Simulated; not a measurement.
# SnO₂: two normal modes frozen in

Aim: map the energy of SnO2 (R-3m, No. 166; 6 atoms in the cell) over two coordinates, and find its wells, ridges and stiffness.

Method: DFT LDA+D3(BJ), scalar-relativistic, plane waves, PAW.

7 further runs of the same task are left out: 7 set aside as unsound or not needed. Runs told in other sessions of the task aren't counted.

## 1. The structure to begin with

Symmetry: R-3m, No. 166, trigonal system. The conventional cell has a = 3.216 Å, b = 3.216 Å, c = 11.515 Å, α = 90.00°, β = 90.00°, γ = 120.00°. Around Sn (site symmetry -3m) lie 6 O at 2.08 Å. O (site symmetry 3m) is surrounded by 3 Sn at 2.08 Å.

As a file:

```
Sn O
1.0
     1.60794    0.92835    3.83848
    -1.60794    0.92835    3.83848
     0.00000   -1.85669    3.83848
Sn O
1 2
Direct
  0.50000 0.50000 0.50000
  0.24827 0.24827 0.24827
  0.75173 0.75173 0.75173
```

It goes back to an entry of the Materials Project, which need not be the stable form.

This cell was relaxed beforehand with the same method: volume 11.46 Å³/atom, gap on the mesh 1.42 eV.

## 2. Reference run: the relaxed cell repeated 2 times

input.yaml

```yaml
crystal:
  lattice:
    - [-1.6079433576, 2.7850395911, 0.0]
    - [1.6079433576, 0.9283465304, 3.8384761035]
    - [3.2158867152, 1.8566930607, -3.8384761035]
  atoms:
    - { symbol: Sn, position: [0.0, 1.0, 0.5] }
    - { symbol: Sn, position: [0.5, 0.5, 0.0] }
    - { symbol: O, position: [0.0, 0.4965316348, 0.7517341826] }
    - { symbol: O, position: [0.5, 0.9965316348, 0.2517341826] }
    - { symbol: O, position: [0.0, 0.5034683652, 0.2482658174] }
    - { symbol: O, position: [0.5, 0.0034683652, 0.7482658174] }
basis:
  ecutwfc: 520.0
kpoints:
  mp_grid: { grid: [8, 8, 6] }
hamiltonian:
  xc: lda
  pseudopotentials: { kind: paw, paw: { folder: soft_1 } }
  dispersion: d3bj
scf:
  occupations: { method: gaussian, width: 0.05 }
output:
  forces: true
  stress: true
  eigenvalues: true
```

The run is started by

```console
> dft run input.yaml --threads 2 --pin off --max-ram 4096MiB --backend cpu --events-out ev --progress --plain --runs-dir out
```

Log, shortened:

```text
[...]
SCF converged after 8 iterations
Free energy (F): -13980.764419 eV
[...]
E sigma→0 (E₀):  -13980.764419 eV
Fermi energy:    10.636643 eV
[...]
--- Forces (eV/Å), atoms counted from 1 ---
  atom   1  Sn     0.00000000    -0.00000000    -0.00000000
  atom   2  Sn     0.00000000    -0.00000000    -0.00000000
  atom   3  O      0.00000053     0.00000031     0.00423557
  atom   4  O      0.00000053     0.00000031     0.00423557
  atom   5  O     -0.00000053    -0.00000031    -0.00423557
  atom   6  O     -0.00000053    -0.00000031    -0.00423557
[...]
--- Stress (GPa, compression-positive) ---
        0.040820      -0.000079      -0.000201
       -0.000079       0.040912      -0.000116
       -0.000201      -0.000116       0.030292
  P = ⅓ Tr σ = 0.0373 GPa (0.373 kbar)
--- Band table (eV; the first three rows and the last of 130) ---
[...]
```

Run time: 19 s. Hardware: 2 threads of Arm Neoverse N1, shared host; peak memory 0.52 GiB.

## 3. Changed: n_extra_bands 16

input.yaml: that of step 2 with these lines changed.

```diff
@@ -22,5 +22,6 @@
   occupations: { method: gaussian, width: 0.05 }
+  n_extra_bands: 16
 output:
   forces: true
+  eigenvalues: true
   stress: true
-  eigenvalues: true
```

The run is started by

```console
> dft run input.yaml --threads 2 --pin off --max-ram 4096MiB --backend cpu --events-out ev --progress --plain --runs-dir out
```

Log:

```text
Warning: <dir> the record states the generating functional pbe (its physics header spells it `PBE`), which answers neither for hamiltonian.xc's functional nor for the lda family's — results may be inconsistent (PPs are generated against a specific XC)
Warning: <dir> the record states the generating functional pbe (its physics header spells it `PBE`), which answers neither for hamiltonian.xc's functional nor for the lda family's — results may be inconsistent (PPs are generated against a specific XC)
Warning: the engine holds no damping parameters fitted to this dispersion correction and functional, so the run takes those fitted to pbe (hamiltonian.dispersion, under Limitations)
Warning: RAYON_NUM_THREADS=2 ignored (pool sized by the plan → 2); use --threads N
scf.n_extra_bands = 16 over 26 filled bands (N_el = 52.0): the run solves 42 bands
Engine: dft, aarch64-unknown-linux-gnu
Pseudopotentials: kind: paw
Pseudopotential: Sn, paw, valence charge 14, recommended cutoff 420 eV (normal), <dir>
Pseudopotential: O, paw, valence charge 6, recommended cutoff 420 eV (normal), <dir>
Functional definition: SPW92
  exchange = slater_x
  correlation = pw_c
Crystal: 6 atoms, lattice volume = 68.758 Å³
Basis set: ecut = 520 eV, 1835 PW (Γ)
Bands: 42, of which v1, the nominal top of the filled ones, is band 26 counted from 1 (25 counted from 0)
Symmetry: 8 space group operations
Space group: R-3m (ITA 166), of the structure as read, at distance tolerance 4.1e-5 Å
k-points: 130 of 384
Non-local potential: Sn, projectors of the file, l = 0: 2, l = 1: 2, l = 2: 2, l = 3: 1
Non-local potential: O, projectors of the file, l = 0: 2, l = 1: 2, l = 2: 1
PAW form: soft (Blöchl's): semilocal exchange-correlation on the pseudo side does not see the compensation charge
PAW frozen core: Sn, regenerated for the run's functional, and the local potential with it (the file was generated under x = pbe(κ = 0.804, μ = 0.2195149727645171), c = pbe(β = 0.06672455060314922))
PAW frozen core: O, regenerated for the run's functional, and the local potential with it (the file was generated under x = pbe(κ = 0.804, μ = 0.2195149727645171), c = pbe(β = 0.06672455060314922))
PAW one-centre angular grid: Sn, 590 points (default); XC on 64 Gauss nodes
PAW one-centre angular grid: O, 110 points (default); XC on 64 Gauss nodes
Initial density: superposition of atomic densities (chi_scale 0.1, normalization cell, long waves kept (reshape's long-wave potential 0.02 eV rms))
Initial wavefunctions: pseudopotential atomic-orbital guess
Functional: x = slater, c = lda
SCF iter   1: F=—  HF=-13981.500936 eV  |F-HF|=—  |Δ(HF+E_count)|=         —  Δρ=6.60e-2  dr2=2.40e0  ethr=3.10e-3  ⟨swp⟩=5.9  Hψ=25318  notcnv=0  defer=537
preconditioner: auto → Resta (q_TF=auto, 2.604 Å⁻¹)  ε∞=2.7  [insulator: Δε(μ)=1.803 eV  Ē_g=24.446 eV  σ=0.050 eV  W_gap=1.00  n_scr=26 (ndim 8)  ℏωp=32.3 eV  f_vac=0.002  D(μ)=0.00/eV (n_scr^D=0)  ε∞_Penn≈2.7]
SCF iter   2: F=—  HF=-13980.980450 eV  |F-HF|=—  |Δ(HF+E_count)|=   5.20e-1  Δρ=3.49e-2  dr2=7.38e-1  ethr=3.10e-3  ⟨swp⟩=2.0  Hψ=7284  notcnv=0  defer=1296
SCF iter   3: F=—  HF=-13980.764109 eV  |F-HF|=—  |Δ(HF+E_count)|=   2.16e-1  Δρ=3.80e-3  dr2=8.81e-3  ethr=1.42e-3  ⟨swp⟩=2.1  Hψ=6659  notcnv=0  defer=1296
SCF iter   4: F=—  HF=-13980.764245 eV  |F-HF|=—  |Δ(HF+E_count)|=   1.36e-4  Δρ=1.13e-3  dr2=7.82e-4  ethr=1.69e-5  ⟨swp⟩=2.2  Hψ=7114  notcnv=0  defer=1296
SCF iter   5: F=—  HF=-13980.764415 eV  |F-HF|=—  |Δ(HF+E_count)|=   1.70e-4  Δρ=1.75e-4  dr2=3.08e-5  ethr=1.50e-6  ⟨swp⟩=2.6  Hψ=7791  notcnv=0  defer=1296
SCF iter   6: F=—  HF=-13980.764419 eV  |F-HF|=—  |Δ(HF+E_count)|=   4.00e-6  Δρ=3.00e-5  dr2=4.19e-7  ethr=5.92e-8  ⟨swp⟩=2.6  Hψ=8542  notcnv=0  defer=1296
SCF iter   7: F=-13980.764419 eV  HF=-13980.764419 eV  |F-HF|=3.93e-9  |Δ(HF+E_count)|=   1.87e-7  Δρ=5.58e-6  dr2=1.39e-8  ethr=1.92e-10  ⟨swp⟩=13.7  Hψ=34732  notcnv=0
SCF 1 converged in 7 iterations: F = -13980.764419 eV  dr2 = 1.39e-8
SCF converged after 7 iterations
Free energy (F): -13980.764419 eV
Harris-Foulkes:  -13980.764419 eV  (|F-HF|=3.93e-9)
Internal energy: -13980.764419 eV  (E = F + TS)
E sigma→0 (E₀):  -13980.764419 eV
Fermi energy:    10.636674 eV
--- Per-component energies (eV) ---
  E_band       = -91.715957
  E_kinetic    = 1018.158507
  E_local      = -3064.992750  (includes V_loc(G=0)·N_el)
  E_nonlocal   = 518.374305
  E_hartree    = 1400.756418
  E_xc         = -531.564165
  E_vxc        = -525.113123  (∫ρ·V_xc dr)
  E_paw        = -9066.064952  (= ΣΔE_a)
  E_vpaw       = -839.659934  (= ΣTr[D̂ρ^β])
  E_aug_tail   = 0.001010  (compensation charges beyond the density's cutoff)
  E_ewald      = -4255.284572
  E_disp       = -1.385687  (pairwise vdW)
  E_core_change = 1.237468  (= ΣΔE_core)
  E_smearing   = -0.000000  (= −TS)
  E_closure    = 0.000000  (closes the sum)
  Σ components = -13980.764419   (vs F -13980.764419, Δ=0.00e0)
--- Forces (eV/Å), atoms counted from 1 ---
  atom   1  Sn     0.00000000     0.00000000    -0.00000000
  atom   2  Sn     0.00000000     0.00000000    -0.00000000
  atom   3  O      0.00000083     0.00000048     0.00425865
  atom   4  O      0.00000083     0.00000048     0.00425865
  atom   5  O     -0.00000083    -0.00000048    -0.00425865
  atom   6  O     -0.00000083    -0.00000048    -0.00425865
  max |Σ_I F_I| component: 6.94e-18 eV/Å
--- Stress (GPa, compression-positive) ---
        0.041154      -0.000079      -0.000201
       -0.000079       0.041245      -0.000116
       -0.000201      -0.000116       0.030497
  P = ⅓ Tr σ = 0.0376 GPa (0.376 kbar)
--- Band table (eV; the first three rows and the last of 130) ---
  k-point 0: bands = ["-11.0850", "-10.5160", "-10.1863", "-10.1863", "-10.0968", "-10.0448", "-9.9277", "-9.9277", "-9.8797", "-9.8042", "-8.8609", "-7.4586", "-6.1084", "-5.0402", "2.2476", "4.3223", "5.4900", "5.6723", "8.1572", "8.1572", "8.2273", "8.2273", "8.9301", "9.3250", "9.8615", "9.9252", "11.3481", "14.4365", "14.9561", "16.6650", "20.0568", "20.0568", "20.6183", "21.1150", "22.8420", "23.8950", "24.0138", "26.4003", "26.4003", "27.7688", "27.7737", "28.6162"]
  k-point 1: bands = ["-11.0350", "-10.4736", "-10.2465", "-10.1693", "-10.0917", "-10.0457", "-9.9436", "-9.9279", "-9.9064", "-9.8220", "-8.8038", "-7.6037", "-6.0197", "-5.0929", "2.5497", "4.4787", "5.4954", "5.7918", "7.5060", "7.7593", "8.1215", "8.5059", "8.7411", "9.2784", "9.8186", "9.8621", "11.9717", "14.4940", "15.2766", "16.5052", "19.5394", "20.3159", "20.7884", "20.8606", "22.7680", "24.1696", "24.4848", "25.4764", "26.4503", "27.5764", "28.7844", "28.8852"]
  k-point 2: bands = ["-10.8933", "-10.4762", "-10.2978", "-10.1258", "-10.0900", "-10.0527", "-9.9739", "-9.9734", "-9.9247", "-9.8654", "-8.6273", "-7.9496", "-5.7921", "-5.2558", "3.3738", "4.9050", "5.3287", "6.1312", "6.3534", "7.2138", "7.8557", "8.3106", "8.7498", "9.1495", "9.7781", "9.8423", "13.0471", "14.4955", "15.9186", "16.2115", "18.8518", "19.9628", "20.9896", "21.5504", "22.4571", "23.8832", "24.7880", "25.3198", "26.5883", "27.1577", "29.5296", "30.2367"]
  k-point 129: bands = ["-10.8515", "-10.8515", "-10.4163", "-10.4163", "-10.0155", "-10.0155", "-9.9757", "-9.9757", "-9.8513", "-9.8513", "-6.7898", "-6.7898", "-5.6291", "-5.6291", "2.4878", "2.4878", "4.4956", "4.4956", "6.4161", "6.4161", "7.3239", "7.3239", "9.2306", "9.2306", "9.5617", "9.5617", "15.5155", "15.5155", "18.7349", "18.7349", "19.5925", "19.5925", "20.1737", "20.1737", "22.2040", "22.2040", "25.5422", "25.5422", "27.3563", "27.3563", "27.8999", "27.8999"]
```

Wall time 24 s (2 threads of Arm Neoverse N1, shared host); peak memory 0.58 GiB.

```tsv
run	ending	energy change	pressure (GPa)	gap (eV)	force (eV/Å)	cycles	time
step 2	converged	0	0.0	1.42	0.00	8	19 s
variant	converged	0.0 meV/atom	0.0	1.42	0.00	7	24 s
```

The changed band count doesn't alter the result here (within 0.5 meV/atom). Cost: 7 SCF cycles against 8.

## 4. Normal modes

input.yaml: that of step 2 with these lines changed.

```diff
@@ -23,4 +23,8 @@
 output:
-  forces: true
-  stress: true
   eigenvalues: true
+phonons:
+  method: fd
+  supercell: [1, 1, 1]
+  amplitude: 0.02
+  eigenvectors: true
+  dielectric: false
```

The run is started by

```console
> dft run input.yaml --threads 2 --pin off --max-ram 4096MiB --backend cpu --events-out ev --progress --plain --runs-dir out
```

Log, shortened:

```text
Warning: <dir> the record states the generating functional pbe (its physics header spells it `PBE`), which answers neither for hamiltonian.xc's functional nor for the lda family's — results may be inconsistent (PPs are generated against a specific XC)
[...]
Warning: the engine holds no damping parameters fitted to this dispersion correction and functional, so the run takes those fitted to pbe (hamiltonian.dispersion, under Limitations)
Warning: RAYON_NUM_THREADS=2 ignored (pool sized by the plan → 2); use --threads N
[...]
Pseudopotentials: kind: paw
Pseudopotential: Sn, paw, valence charge 14, recommended cutoff 420 eV (normal), <dir>
[...]
  largest component of a force at the reference: 4.3e-3 eV/Å
  ASR residual per site (eV/Å²): 1.35e-3 1.35e-3 5.73e-4 5.73e-4 5.73e-4 5.73e-4
  Γ frequencies (cm⁻¹): -43.88 0.00 0.00 0.00 171.94 272.33 347.51 351.80 373.21 411.99 421.13 421.13 492.46 492.47 537.10 550.39 567.79 612.72
  density of states and harmonic sums: on the 19×15×12 q-mesh, interpolated from the force constants of a 1×1×1 supercell (no non-analytic term)
  largest difference from the sums on the solved wave vectors: F 5.63e-1 eV, S 8.70e-4 and C_V 3.07e-4 eV/K
[...]
```

Wall time 4 min (2 threads of Arm Neoverse N1, shared host); peak memory 0.75 GiB.

The modes, lowest first (cm⁻¹, without the LO–TO term): 1: 44i, 2: 0, 3: 0, 4: 0, 5: 172, 6: 272, 7: 348, 8: 352, 9: 373, 10: 412, 11: 421, 12: 421, 13: 492, 14: 492, 15: 537, 16: 550, 17: 568, 18: 613. The cell doubles the primitive one, so its zone centre also holds the primitive cell's point q = (0, 1/2, 1/2). Three modes near zero are the rigid translations.

## 5. How far to go along the mode: mode 1 frozen in at +0.160 Å (largest displacement)

input.yaml

```yaml
crystal:
  lattice:
    - [-1.6079433576, 2.7850395911, 0.0]
    - [1.6079433576, 0.9283465304, 3.8384761035]
    - [3.2158867152, 1.8566930607, -3.8384761035]
  atoms:
    - { symbol: Sn, position: [0.0, 1.0288547492, 0.4872013307] }
    - { symbol: Sn, position: [0.5, 0.4711452508, 0.0127986693] }
    - { symbol: O, position: [0.0, 0.5017129001, 0.7771585007] }
    - { symbol: O, position: [0.5, 0.9913503695, 0.2263098645] }
    - { symbol: O, position: [0.0, 0.5086496305, 0.2736901355] }
    - { symbol: O, position: [0.5, -0.0017129001, 0.7228414993] }
basis:
  ecutwfc: 520.0
kpoints:
  mp_grid: { grid: [8, 8, 6] }
hamiltonian:
  xc: lda
  pseudopotentials: { kind: paw, paw: { folder: soft_1 } }
  dispersion: d3bj
scf:
  occupations: { method: gaussian, width: 0.05 }
output:
  forces: true
  stress: true
  eigenvalues: true
```

The run is started by

```console
> dft run input.yaml --threads 2 --pin off --max-ram 4096MiB --backend cpu --events-out ev --progress --plain --runs-dir out
```

Log, shortened:

```text
Warning: <dir> the record states the generating functional pbe (its physics header spells it `PBE`), which answers neither for hamiltonian.xc's functional nor for the lda family's — results may be inconsistent (PPs are generated against a specific XC)
[...]
Warning: the engine holds no damping parameters fitted to this dispersion correction and functional, so the run takes those fitted to pbe (hamiltonian.dispersion, under Limitations)
Warning: RAYON_NUM_THREADS=2 ignored (pool sized by the plan → 2); use --threads N
[...]
Pseudopotentials: kind: paw
Pseudopotential: Sn, paw, valence charge 14, recommended cutoff 420 eV (normal), <dir>
[...]
Free energy (F): -13980.784560 eV
[...]
E sigma→0 (E₀):  -13980.784560 eV
Fermi energy:    10.602001 eV
[...]
--- Forces (eV/Å), atoms counted from 1 ---
  atom   1  Sn     0.05670480     0.03273853     0.09762901
  atom   2  Sn    -0.05670480    -0.03273853    -0.09762901
  atom   3  O     -0.00935573    -0.00540153    -0.09627308
  atom   4  O      0.02552242     0.01473537    -0.05354894
  atom   5  O     -0.02552242    -0.01473537     0.05354894
  atom   6  O      0.00935573     0.00540153     0.09627308
[...]
--- Stress (GPa, compression-positive) ---
       -0.882587       0.025888      -0.755715
        0.025888      -0.912480      -0.436312
       -0.755715      -0.436312      -3.164997
  P = ⅓ Tr σ = -1.6534 GPa (-16.534 kbar)
--- Band table (eV; the first three rows and the last of 130) ---
[...]
```

Run time: 20 s. Hardware: 2 threads of Arm Neoverse N1, shared host; peak memory 0.52 GiB.

## 6. Plan of the scan

The energy is mapped over two normal modes frozen in (zone-centre modes of the cell shown, which folds in the wave vector (0, 1/2, 1/2) of the primitive cell).

The axes are (1) amplitude of mode 1 (44i cm⁻¹), largest displacement: 11 values from −0.431 Å; (2) amplitude of mode 5 (172 cm⁻¹), largest displacement: 11 values from −0.181 Å.

Nothing else is relaxed (the cell and all other modes fixed). Energies count from the relaxed high-symmetry cell. Points are written as (first, second).

Displacement patterns for an amplitude of 1 (Å):

```tsv
atom	x1	y1	z1	x2	y2	z2
Sn1	0.033	0.019	0.999	-0.500	0.866	0.000
Sn2	-0.033	-0.019	-0.999	0.500	-0.866	0.000
O3	0.563	0.325	-0.486	0.233	-0.404	0.000
O4	-0.563	-0.325	0.486	-0.233	0.404	0.000
O5	0.563	0.325	-0.486	0.233	-0.404	0.000
O6	-0.563	-0.325	0.486	-0.233	0.404	0.000
```

Of the runs on the grid, 8 are shown in the steps below; the others differ only in the two coordinates.

## 7. Point (−0.259 Å, −0.109 Å)

input.yaml

```yaml
crystal:
  lattice:
    - [-1.6079433576, 2.7850395911, 0.0]
    - [1.6079433576, 0.9283465304, 3.8384761035]
    - [3.2158867152, 1.8566930607, -3.8384761035]
  atoms:
    - { symbol: Sn, position: [-0.0337698463, 0.9533635116, 0.5206858492] }
    - { symbol: Sn, position: [0.5337698463, 0.5466364884, -0.0206858492] }
    - { symbol: O, position: [0.0157543764, 0.4881574147, 0.7106421284] }
    - { symbol: O, position: [0.4842456236, 1.0049058549, 0.2928262368] }
    - { symbol: O, position: [0.0157543764, 0.4950941451, 0.2071737632] }
    - { symbol: O, position: [0.4842456236, 0.0118425853, 0.7893578716] }
basis:
  ecutwfc: 520.0
kpoints:
  mp_grid: { grid: [8, 8, 6] }
hamiltonian:
  xc: lda
  pseudopotentials: { kind: paw, paw: { folder: soft_1 } }
  dispersion: d3bj
scf:
  occupations: { method: gaussian, width: 0.05 }
output:
  forces: true
  stress: true
  eigenvalues: true
```

The run is started by

```console
> dft run input.yaml --threads 2 --pin off --max-ram 4096MiB --backend cpu --events-out ev --progress --plain --runs-dir out
```

Log, shortened:

```text
Warning: <dir> the record states the generating functional pbe (its physics header spells it `PBE`), which answers neither for hamiltonian.xc's functional nor for the lda family's — results may be inconsistent (PPs are generated against a specific XC)
[...]
Warning: the engine holds no damping parameters fitted to this dispersion correction and functional, so the run takes those fitted to pbe (hamiltonian.dispersion, under Limitations)
Warning: RAYON_NUM_THREADS=2 ignored (pool sized by the plan → 2); use --threads N
[...]
Pseudopotentials: kind: paw
Pseudopotential: Sn, paw, valence charge 14, recommended cutoff 420 eV (normal), <dir>
[...]
Free energy (F): -13980.635490 eV
[...]
E sigma→0 (E₀):  -13980.635490 eV
Fermi energy:    10.551272 eV
[...]
--- Forces (eV/Å), atoms counted from 1 ---
  atom   1  Sn    -0.89861795     1.05760217    -0.08600448
  atom   2  Sn     0.89861795    -1.05760217     0.08600448
  atom   3  O      0.15018047    -0.10559038    -0.10499918
  atom   4  O     -0.15859433    -0.01633879    -0.18986102
  atom   5  O      0.15859433     0.01633879     0.18986102
  atom   6  O     -0.15018047     0.10559038     0.10499918
[...]
--- Stress (GPa, compression-positive) ---
       -2.356477       0.877620      -1.970195
        0.877620      -1.172902      -1.541458
       -1.970196      -1.541457      -6.747713
  P = ⅓ Tr σ = -3.4257 GPa (-34.257 kbar)
--- Band table (eV; the first three rows and the last of 196) ---
[...]
```

Wall time 30 s (2 threads of Arm Neoverse N1, shared host); peak memory 0.62 GiB.

On the map this point reads 0.129 eV.

## 8. Point (−0.259 Å, −0.036 Å)

input.yaml

```yaml
crystal:
  lattice:
    - [-1.6079433576, 2.7850395911, 0.0]
    - [1.6079433576, 0.9283465304, 3.8384761035]
    - [3.2158867152, 1.8566930607, -3.8384761035]
  atoms:
    - { symbol: Sn, position: [-0.0112566154, 0.9533635116, 0.5206858492] }
    - { symbol: Sn, position: [0.5112566154, 0.5466364884, -0.0206858492] }
    - { symbol: O, position: [0.0052514588, 0.4881574147, 0.7106421284] }
    - { symbol: O, position: [0.4947485412, 1.0049058549, 0.2928262368] }
    - { symbol: O, position: [0.0052514588, 0.4950941451, 0.2071737632] }
    - { symbol: O, position: [0.4947485412, 0.0118425853, 0.7893578716] }
basis:
  ecutwfc: 520.0
kpoints:
  mp_grid: { grid: [8, 8, 6] }
hamiltonian:
  xc: lda
  pseudopotentials: { kind: paw, paw: { folder: soft_1 } }
  dispersion: d3bj
scf:
  occupations: { method: gaussian, width: 0.05 }
output:
  forces: true
  stress: true
  eigenvalues: true
```

The run is started by

```console
> dft run input.yaml --threads 2 --pin off --max-ram 4096MiB --backend cpu --events-out ev --progress --plain --runs-dir out
```

Log, shortened:

```text
[...]
SCF converged after 8 iterations
Free energy (F): -13980.777862 eV
[...]
E sigma→0 (E₀):  -13980.777862 eV
Fermi energy:    10.553914 eV
[...]
--- Forces (eV/Å), atoms counted from 1 ---
  atom   1  Sn    -0.43732976     0.27308252    -0.06061778
  atom   2  Sn     0.43732976    -0.27308252     0.06061778
  atom   3  O      0.15193707     0.02253509    -0.12720324
  atom   4  O     -0.07920213    -0.01945385    -0.25109973
  atom   5  O      0.07920213     0.01945385     0.25109973
  atom   6  O     -0.15193707    -0.02253509     0.12720324
[...]
--- Stress (GPa, compression-positive) ---
       -2.346562       0.306019      -1.651198
        0.306019      -1.967876      -1.083515
       -1.651198      -1.083515      -7.380553
  P = ⅓ Tr σ = -3.8983 GPa (-38.983 kbar)
--- Band table (eV; the first three rows and the last of 196) ---
[...]
```

Run time: 30 s. Hardware: 2 threads of Arm Neoverse N1, shared host; peak memory 0.62 GiB.

On the map this point reads −0.013 eV.

(Continued in part 2 of 3.)
